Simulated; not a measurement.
# BaTiO3: stress in a strained cell

BaTiO3 is deformed so: equal xx and yy strain of -3 %. What stress and forces result, by LAPW, PAW and all-electron datasets made for the crystal?

Method: DFT PBEsol, scalar-relativistic.

**1. Starting point**

The structure is tetragonal, space group P4mm (No. 99). The conventional cell has a = 4.000 Å, b = 4.000 Å, c = 4.018 Å, α = 90.00°, β = 90.00°, γ = 90.00°. Ba (site symmetry 4mm) is surrounded by 12 O at 2.79 to 2.88 Å. Ti (site symmetry 4mm) has 6 O at 1.87 to 2.15 Å as nearest neighbours. O (site symmetry 4mm) is surrounded by 2 Ti at 1.87 to 2.15 Å. O (site symmetry 2mm) has 2 Ti at 2.00 Å and 4 Ba at 2.79 to 2.88 Å as nearest neighbours.

Structure file:

```
CELL_PARAMETERS angstrom
3.99980 0.00000 0.00000
0.00000 3.99980 0.00000
0.00000 0.00000 4.01800
ATOMIC_POSITIONS crystal
Ba 0.00000 0.00000 0.00000
Ti 0.50000 0.50000 0.48200
O 0.50000 0.50000 0.01600
O 0.50000 0.00000 0.51500
O 0.00000 0.50000 0.51500
```

Atoms are numbered in the order of the input: Ba1, Ti2, O3, O4, O5.

**2. After the deformation**

Space group P4mm before, P4mm after.

**3. LAPW, all electrons**

input.yaml

```yaml
crystal:
  lattice:
    - [3.879806, 0.0, 0.0]
    - [0.0, 3.879806, 0.0]
    - [0.0, 0.0, 4.018]
  atoms:
    - { symbol: Ba, position: [0.0, 0.0, 0.0] }
    - { symbol: Ti, position: [0.5, 0.5, 0.482] }
    - { symbol: O, position: [0.5, 0.5, 0.016] }
    - { symbol: O, position: [0.5, 0.0, 0.515] }
    - { symbol: O, position: [0.0, 0.5, 0.515] }
kpoints:
  mp_grid: { grid: [7, 7, 7] }
  band_path:
    path:
      - [0.0, 0.0, 0.0]
      - [0.0, 0.5, 0.0]
      - [0.5, 0.5, 0.0]
      - [0.0, 0.0, 0.0]
      - [0.0, 0.0, 0.5]
      - [0.0, 0.5, 0.5]
      - [0.5, 0.5, 0.5]
      - [0.0, 0.0, 0.5]
      - [0.0, 0.5, 0.0]
    npoints: 5
scf:
  occupations: { method: fermi_dirac, width: 0.08 }
hamiltonian:
  xc: pbesol
  pseudopotentials: { kind: all_electron, lapw: { basis_error: 0.001 } }
output:
  forces: true
  stress: true
  eigenvalues: true
```

On the command line:

```console
$ dft run input.yaml --threads 2 --pin off --max-ram 8192MiB --backend cpu --events-out ev --progress --plain --runs-dir out
```

What it wrote:

```text
LAPW: plane waves up to 10.767 Å⁻¹, error target 1.0e-3 eV per atom; small_component_spin mean_spin; O in spheres of 0.873 Å, 8 of its electrons in bands, Dirac shells []; Ti in spheres of 1.000 Å, 20 of its electrons in bands, Dirac shells []; Ba in spheres of 1.098 Å, 28 of its electrons in bands, Dirac shells []
Engine: dft
Pseudopotentials: kind: all_electron
Pseudopotential: Ba, LAPW, valence charge 28, Koelling and Harmon's equation, gaussian nucleus
Pseudopotential: Ti, LAPW, valence charge 20, Koelling and Harmon's equation, gaussian nucleus
Pseudopotential: O, LAPW, valence charge 8, Koelling and Harmon's equation, gaussian nucleus
Functional definition: PBEsol
  exchange = pbesol_x
  correlation = pbesol_c
Crystal: 5 atoms, lattice volume = 60.483 Å³
Basis set: ecut = 441.6897327045651 eV, 1293 PW (Γ), exchange–correlation at level 2
Bands: 44, of which v1, the nominal top of the filled ones, is band 36 counted from 1 (35 counted from 0)
Symmetry: 8 space group operations
Space group: P4mm (ITA 99), of the structure as read, at distance tolerance 3.9e-5 Å
k-points: 40 of 343 (time reversal used)
Non-local potential: Ba, projectors of the file, none
Non-local potential: Ti, projectors of the file, none
Non-local potential: O, projectors of the file, none
Initial density: superposition of atomic densities (chi_scale 0.1, normalization cell, long waves kept (reshape's long-wave potential 0.00 eV rms))
Initial wavefunctions: plane waves of lowest kinetic energy (no species holds an atomic orbital)
Functional: x = pbesol(κ = 0.804, μ = 0.12345679012345678), c = pbesol(β = 0.046)
iter 1 solved again at ethr=1.87e-2 eV; its pass at ethr=1.00e-1 eV (dr2=1.35e1 eV) is discarded
SCF iter   1: F=—  HF=-250632.549740 eV  |F-HF|=—  |Δ(HF+E_count)|=         —  Δρ=1.40e-1  dr2=1.35e1  ethr=1.87e-2  ⟨swp⟩=2.0  Hψ=11394  notcnv=0
preconditioner: auto → Resta (q_TF=auto, 2.809 Å⁻¹)  ε∞=3.4  [insulator: Δε(μ)=5.973 eV  Ē_g=19.051 eV  σ=0.080 eV  W_gap=1.00  n_scr=26 (ndim 8)  ℏωp=29.4 eV  f_vac=0.000  D(μ)=0.00/eV (n_scr^D=0)  ε∞_Penn≈3.4]
SCF iter   2: F=—  HF=-250628.464765 eV  |F-HF|=—  |Δ(HF+E_count)|=    4.08e0  Δρ=7.61e-2  dr2=4.53e0  ethr=1.87e-2  ⟨swp⟩=3.0  Hψ=6025  notcnv=0
SCF iter   3: F=—  HF=-250627.013988 eV  |F-HF|=—  |Δ(HF+E_count)|=    1.45e0  Δρ=4.29e-2  dr2=1.34e0  ethr=6.30e-3  ⟨swp⟩=3.0  Hψ=5568  notcnv=0
iter 4 solved again at ethr=1.80e-4 eV; its pass at ethr=1.87e-3 eV (dr2=1.30e-1 eV) is discarded
SCF iter   4: F=—  HF=-250626.712285 eV  |F-HF|=—  |Δ(HF+E_count)|=         —  Δρ=1.34e-2  dr2=1.29e-1  ethr=1.80e-4  ⟨swp⟩=2.0  Hψ=9222  notcnv=0
the basis was enlarged: its passes take 519.2 KiB over the memory plan, 2 of 2 planned eigensolver slots
SCF iter   5: F=—  HF=-250626.740556 eV  |F-HF|=—  |Δ(HF+E_count)|=   2.83e-2  Δρ=1.17e-2  dr2=1.18e-1  ethr=1.79e-4  ⟨swp⟩=2.8  Hψ=5707  notcnv=0
SCF iter   6: F=—  HF=-250626.703826 eV  |F-HF|=—  |Δ(HF+E_count)|=   3.67e-2  Δρ=3.25e-3  dr2=8.83e-3  ethr=1.64e-4  ⟨swp⟩=2.0  Hψ=5261  notcnv=0
SCF iter   7: F=—  HF=-250626.700946 eV  |F-HF|=—  |Δ(HF+E_count)|=   2.88e-3  Δρ=8.40e-4  dr2=5.51e-4  ethr=1.23e-5  ⟨swp⟩=2.4  Hψ=5385  notcnv=0
SCF iter   8: F=—  HF=-250626.700803 eV  |F-HF|=—  |Δ(HF+E_count)|=   1.43e-4  Δρ=2.04e-4  dr2=3.49e-5  ethr=7.65e-7  ⟨swp⟩=2.6  Hψ=5391  notcnv=0
SCF iter   9: F=—  HF=-250626.700807 eV  |F-HF|=—  |Δ(HF+E_count)|=   3.78e-6  Δρ=3.27e-5  dr2=7.14e-7  ethr=4.85e-8  ⟨swp⟩=2.7  Hψ=5415  notcnv=0
SCF iter  10: F=-250626.700808 eV  HF=-250626.700808 eV  |F-HF|=3.32e-8  |Δ(HF+E_count)|=   4.27e-7  Δρ=8.56e-6  dr2=4.75e-8  ethr=9.92e-10  ⟨swp⟩=3.0  Hψ=5568  notcnv=0
SCF 1 converged in 10 iterations: F = -250626.700808 eV  dr2 = 4.75e-8
NSCF: frozen V_eff on 41 k-points
SCF converged after 10 iterations
Free energy (F): -250626.700808 eV
Harris-Foulkes:  -250626.700808 eV  (|F-HF|=3.32e-8)
Internal energy: -250626.700807 eV  (E = F + TS)
E sigma→0 (E₀):  -250626.700807 eV
Entropy (-TS):   -0.000001 eV (-0.000 meV/atom)
Fermi energy:    14.164710 eV
--- Per-component energies (eV) ---
  E_band       = -8594.750333
  E_kinetic    = 265323.497636
  E_xc         = -7110.365113
  E_electrostatic = -508839.833330  (all electrons and nuclei)
  E_smearing   = -0.000001  (= −TS)
  E_closure    = 0.000000  (closes the sum)
  E_atoms      = -250585.672184  (free atoms, spherical and without spin; not in F)
  Σ components = -250626.700808   (vs F -250626.700808, Δ=0.00e0)
  Basis errors (estimates in eV, not in F): energy 5.4e-4 per atom: plane waves 4.9e-4 (2.9e-4 summed), levels above the bands 1.8e-43, relativity 6.1e-8, radial functions 4.7e-5, core shells 1.9e-7; eigenvalues (radial functions only) 7.4e-6; not estimated: angular momenta, meshes, grids; target (lapw.basis_error) 1.0e-3; muffin-tin radii O 0.873 Å, Ti 1.000 Å, Ba 1.098 Å
--- Forces (eV/Å), atoms counted from 1 ---
  atom   1  Ba    -0.00000000     0.00000000    -0.10800978
  atom   2  Ti    -0.00000000     0.00000000     0.04034228
  atom   3  O      0.00000000     0.00000000     0.26036514
  atom   4  O      0.00000000     0.00000000    -0.09631519
  atom   5  O      0.00000000     0.00000000    -0.09631519
  max |Σ_I F_I| component: 6.72e-5 eV/Å
--- Stress (GPa, compression-positive) ---
        9.625498       0.000000      -0.000000
        0.000000       9.625498       0.000000
       -0.000000       0.000000       4.208871
  P = ⅓ Tr σ = 7.8200 GPa (78.200 kbar)
--- Band table (eV; the first three rows and the last of 40) ---
  k-point 0: bands = ["-516.9834", "-489.0121", "-488.9724", "-488.9724", "-424.5839", "-424.5773", "-424.5773", "-220.4730", "-157.6931", "-157.6931", "-157.6919", "-66.6330", "-66.6306", "-66.6302", "-66.6297", "-66.6297", "-42.8325", "-19.2409", "-19.2221", "-19.2221", "-11.3918", "-3.8127", "-3.1683", "-3.1159", "3.3176", "3.4376", "3.4376", "10.8111", "10.8544", "10.8544", "11.7627", "11.7714", "11.7714", "12.8322", "12.8864", "12.8864", "15.0802", "15.3473", "15.3473", "17.6639", "17.7687", "17.9860", "18.3922", "21.0050"]
  k-point 1: bands = ["-516.9834", "-489.0121", "-488.9724", "-488.9724", "-424.5839", "-424.5773", "-424.5773", "-220.4730", "-157.6931", "-157.6931", "-157.6919", "-66.6330", "-66.6306", "-66.6302", "-66.6297", "-66.6297", "-42.8323", "-19.2516", "-19.2216", "-19.2216", "-11.3645", "-3.8664", "-3.1622", "-3.0776", "3.4431", "3.4691", "3.4691", "10.4717", "10.7570", "10.7570", "11.5962", "11.6151", "11.6151", "12.3853", "12.8089", "12.8089", "15.1040", "15.6723", "15.6723", "17.7745", "18.1822", "18.3502", "18.7573", "21.4787"]
  k-point 2: bands = ["-516.9834", "-489.0121", "-488.9724", "-488.9724", "-424.5839", "-424.5773", "-424.5773", "-220.4730", "-157.6931", "-157.6931", "-157.6919", "-66.6330", "-66.6306", "-66.6302", "-66.6297", "-66.6297", "-42.8318", "-19.2754", "-19.2207", "-19.2207", "-11.3019", "-4.0324", "-3.1483", "-2.9296", "3.5420", "3.5420", "3.7233", "9.7371", "10.4891", "10.4891", "11.2640", "11.3977", "11.3977", "11.6246", "12.6417", "12.6417", "15.1586", "16.3362", "16.3362", "17.7776", "19.0801", "19.2004", "19.6899", "21.8812"]
  k-point 39: bands = ["-516.9834", "-489.0121", "-488.9724", "-488.9724", "-424.5839", "-424.5773", "-424.5773", "-220.4730", "-157.6931", "-157.6931", "-157.6919", "-66.6328", "-66.6305", "-66.6302", "-66.6297", "-66.6297", "-42.8282", "-19.2930", "-19.2928", "-19.2845", "-11.0372", "-2.9561", "-2.8605", "-2.8326", "2.5301", "2.5964", "2.7578", "8.6030", "9.1079", "9.3322", "10.4638", "10.7418", "10.8358", "12.8209", "12.8906", "13.0695", "17.5838", "17.5865", "17.7214", "20.1338", "20.3012", "20.4450", "21.4442", "21.5965"]
```

Run time: 77 s. Hardware: 2 threads of Arm Neoverse V1, shared host; peak memory 0.58 GiB.

In short: pressure 7.82 GPa; gap 1.89 eV, indirect from A to Γ; largest force 0.260 eV/Å.

**4. PAW with frozen cores**

input.yaml

```yaml
crystal:
  lattice:
    - [3.879806, 0.0, 0.0]
    - [0.0, 3.879806, 0.0]
    - [0.0, 0.0, 4.018]
  atoms:
    - { symbol: Ba, position: [0.0, 0.0, 0.0] }
    - { symbol: Ti, position: [0.5, 0.5, 0.482] }
    - { symbol: O, position: [0.5, 0.5, 0.016] }
    - { symbol: O, position: [0.5, 0.0, 0.515] }
    - { symbol: O, position: [0.0, 0.5, 0.515] }
kpoints:
  mp_grid: { grid: [7, 7, 7] }
scf:
  occupations: { method: fermi_dirac, width: 0.08 }
hamiltonian:
  xc: pbesol
  pseudopotentials: { kind: paw }
output:
  forces: true
  stress: true
  eigenvalues: true
  efg: { contact_densities: true }
```

On the command line:

```console
$ dft run input.yaml --threads 2 --pin off --max-ram 8192MiB --backend cpu --events-out ev --progress --plain --runs-dir out
```

What it wrote:

```text
Ba: output.efg is read without spin–orbit coupling, which moves field gradients at and beside such atoms by some per cent and up to a factor of two; PAW files take it under magnetization.noncollinear and magnetization.spin_orbit
[... 1 set-up line as earlier in the session ...]
Pseudopotentials: kind: paw
Pseudopotential: Ba, paw, valence charge 10, recommended cutoff 420 eV (normal)
Pseudopotential: Ti, paw, valence charge 12, recommended cutoff 420 eV (normal)
Pseudopotential: O, paw, valence charge 6, recommended cutoff 420 eV (normal)
[... 3 set-up lines as earlier in the session ...]
Crystal: 5 atoms, lattice volume = 60.483 Å³
Basis set: ecut = 420 eV, 1205 PW (Γ), exchange–correlation on 54×54×54 points (8 copies of the dense FFT grid, shifted against one another)
Bands: 25, of which v1, the nominal top of the filled ones, is band 20 counted from 1 (19 counted from 0)
[... 2 set-up lines as earlier in the session ...]
k-points: 40 of 343 (time reversal used)
Non-local potential: Ba, projectors of the file, l = 0: 3, l = 1: 2, l = 2: 2, l = 3: 2
Non-local potential: Ti, projectors of the file, l = 0: 3, l = 1: 2, l = 2: 3, l = 3: 1
Non-local potential: O, projectors of the file, l = 0: 2, l = 1: 2, l = 2: 1
PAW form: soft (Blöchl's): semilocal exchange-correlation on the pseudo side does not see the compensation charge
PAW frozen core: Ba, regenerated for the run's functional, and the local potential with it (the file was generated under x = pbe(κ = 0.804, μ = 0.2195149727645171), c = pbe(β = 0.06672455060314922))
PAW frozen core: Ti, regenerated for the run's functional, and the local potential with it (the file was generated under x = pbe(κ = 0.804, μ = 0.2195149727645171), c = pbe(β = 0.06672455060314922))
PAW frozen core: O, regenerated for the run's functional, and the local potential with it (the file was generated under x = pbe(κ = 0.804, μ = 0.2195149727645171), c = pbe(β = 0.06672455060314922))
PAW one-centre angular grid: Ba, 194 points (default); XC on 64 Gauss nodes
PAW one-centre angular grid: Ti, 590 points (default); XC on 64 Gauss nodes
PAW one-centre angular grid: O, 110 points (default); XC on 64 Gauss nodes
Initial density: superposition of atomic densities (neutral atoms: chi_scale 0, normalization atom), corrected by the library's trained network
Initial wavefunctions: pseudopotential atomic-orbital guess
[... 1 set-up line as earlier in the session ...]
SCF iter   1: F=—  HF=-10027.432107 eV  |F-HF|=—  |Δ(HF+E_count)|=         —  Δρ=1.69e-2  dr2=1.46e-1  ethr=1.77e-3  ⟨swp⟩=5.9  Hψ=4938  notcnv=0
preconditioner: auto → Resta (q_TF=auto, 2.547 Å⁻¹)  ε∞=5.8  [insulator: Δε(μ)=1.809 eV  Ē_g=12.284 eV  σ=0.080 eV  W_gap=1.00  n_scr=18 (ndim 8)  ℏωp=27.0 eV  f_vac=0.000  D(μ)=0.00/eV (n_scr^D=0)  ε∞_Penn≈5.8]
SCF iter   2: F=—  HF=-10027.401780 eV  |F-HF|=—  |Δ(HF+E_count)|=   3.03e-2  Δρ=4.43e-3  dr2=1.37e-2  ethr=3.64e-4  ⟨swp⟩=2.4  Hψ=1881  notcnv=0  defer=12
SCF iter   3: F=—  HF=-10027.400022 eV  |F-HF|=—  |Δ(HF+E_count)|=   1.76e-3  Δρ=1.44e-3  dr2=1.51e-3  ethr=3.43e-5  ⟨swp⟩=2.4  Hψ=1542  notcnv=0  defer=12
SCF iter   4: F=—  HF=-10027.399821 eV  |F-HF|=—  |Δ(HF+E_count)|=   2.01e-4  Δρ=1.35e-4  dr2=1.14e-5  ethr=3.76e-6  ⟨swp⟩=1.8  Hψ=1182  notcnv=0  defer=12
SCF iter   5: F=—  HF=-10027.399602 eV  |F-HF|=—  |Δ(HF+E_count)|=   2.19e-4  Δρ=2.52e-5  dr2=4.45e-7  ethr=2.84e-8  ⟨swp⟩=2.0  Hψ=1760  notcnv=0  defer=12
SCF iter   6: F=-10027.399602 eV  HF=-10027.399602 eV  |F-HF|=6.35e-9  |Δ(HF+E_count)|=   4.83e-9  Δρ=7.14e-6  dr2=1.91e-8  ethr=2.50e-10  ⟨swp⟩=8.1  Hψ=5518  notcnv=0
SCF 1 converged in 6 iterations: F = -10027.399602 eV  dr2 = 1.91e-8
SCF converged after 6 iterations
Free energy (F): -10027.399602 eV
Harris-Foulkes:  -10027.399602 eV  (|F-HF|=6.35e-9)
Internal energy: -10027.399602 eV  (E = F + TS)
E sigma→0 (E₀):  -10027.399602 eV
Entropy (-TS):   -0.000001 eV (-0.000 meV/atom)
Fermi energy:    12.095578 eV
--- Per-component energies (eV) ---
  E_band       = -108.722287
  E_kinetic    = 974.273317
  E_local      = -2027.004702  (includes V_loc(G=0)·N_el)
  E_nonlocal   = 207.556498
  E_hartree    = 796.388851
  E_xc         = -488.103936
  E_vxc        = -545.576017  (∫ρ·V_xc dr)
  E_paw        = -6617.691776  (= ΣΔE_a)
  E_vpaw       = -310.757547  (= ΣTr[D̂ρ^β])
  E_aug_tail   = 0.007450  (compensation charges beyond the density's cutoff)
  E_ewald      = -2873.221985
  E_core_change = 0.396681  (= ΣΔE_core)
  E_smearing   = -0.000001  (= −TS)
  E_closure    = 0.000000  (closes the sum)
  Σ components = -10027.399602   (vs F -10027.399602, Δ=0.00e0)
--- Forces (eV/Å), atoms counted from 1 ---
  atom   1  Ba     0.00000000     0.00000000    -0.10843463
  atom   2  Ti    -0.00000000     0.00000000     0.04596553
  atom   3  O     -0.00000000     0.00000000     0.25521641
  atom   4  O      0.00000000     0.00000000    -0.09637805
  atom   5  O      0.00000000     0.00000000    -0.09637805
  max |Σ_I F_I| component: 8.78e-6 eV/Å
--- Stress (GPa, compression-positive) ---
        9.627354       0.000000      -0.000000
        0.000000       9.627354       0.000000
       -0.000000       0.000000       4.211640
  P = ⅓ Tr σ = 7.8221 GPa (78.221 kbar)
--- PAW observables at the nuclei: V_zz in 10²¹ V/m², potentials from the cell's mean, atoms counted from 1 ---
  atom   1  Ba V_zz =    +0.249413   η = 0.0000   by run symmetry: allowed
            electrostatic potential = -9629.308623 V   contact ρ = 2062634.466656 e/Å³
  atom   2  Ti V_zz =    +2.661059   η = 0.0000   by run symmetry: allowed
            electrostatic potential = -2531.412156 V   contact ρ = 56645.734254 e/Å³
  atom   3  O  V_zz =    +1.918472   η = 0.0000   by run symmetry: allowed
            electrostatic potential = -628.534548 V   contact ρ = 2143.903474 e/Å³
  atom   4  O  V_zz =    +1.668218   η = 0.5251   by run symmetry: allowed
            electrostatic potential = -628.569024 V   contact ρ = 2143.705763 e/Å³
  atom   5  O  V_zz =    +1.668218   η = 0.5251   by run symmetry: allowed
            electrostatic potential = -628.569024 V   contact ρ = 2143.705763 e/Å³
--- Band table (eV; the first three rows and the last of 40) ---
  k-point 0: bands = ["-44.8995", "-21.3064", "-21.2880", "-21.2880", "-13.4584", "-5.8838", "-5.2376", "-5.1854", "1.2496", "1.3695", "1.3695", "8.7425", "8.7851", "8.7851", "9.6920", "9.7006", "9.7006", "10.7626", "10.8172", "10.8172", "13.0140", "13.2805", "13.2805", "15.5985", "15.7043"]
  k-point 1: bands = ["-44.8994", "-21.3169", "-21.2876", "-21.2876", "-13.4311", "-5.9374", "-5.2314", "-5.1471", "1.3750", "1.4010", "1.4010", "8.4026", "8.6878", "8.6878", "9.5254", "9.5445", "9.5445", "10.3158", "10.7393", "10.7393", "13.0377", "13.6048", "13.6048", "15.7097", "16.1161"]
  k-point 2: bands = ["-44.8990", "-21.3403", "-21.2866", "-21.2866", "-13.3684", "-6.1034", "-5.2175", "-4.9993", "1.4742", "1.4742", "1.6554", "7.6688", "8.4199", "8.4199", "9.1942", "9.3277", "9.3277", "9.5548", "10.5721", "10.5721", "13.0922", "14.2674", "14.2674", "15.7126", "17.0124"]
  k-point 39: bands = ["-44.8959", "-21.3575", "-21.3573", "-21.3490", "-13.1033", "-5.0260", "-4.9303", "-4.9024", "0.4618", "0.5282", "0.6897", "6.5355", "7.0386", "7.2630", "8.3943", "8.6722", "8.7662", "10.7493", "10.8191", "10.9976", "15.5124", "15.5152", "15.6493", "18.0650", "18.2326"]
```

It took 5.6 s on 2 threads of Arm Neoverse V1, shared host; peak memory 0.46 GiB.

Result: pressure 7.82 GPa; gap on the k mesh 2.00 eV (an odd mesh misses the zone boundary); largest force 0.255 eV/Å; Vzz Ba1 0.25 (η = 0.00), Ti2 2.66 (η = 0.00), O3 1.92 (η = 0.00), O4 1.67 (η = 0.53) (10²¹ V/m²).

(Continued in part 2 of 2.)
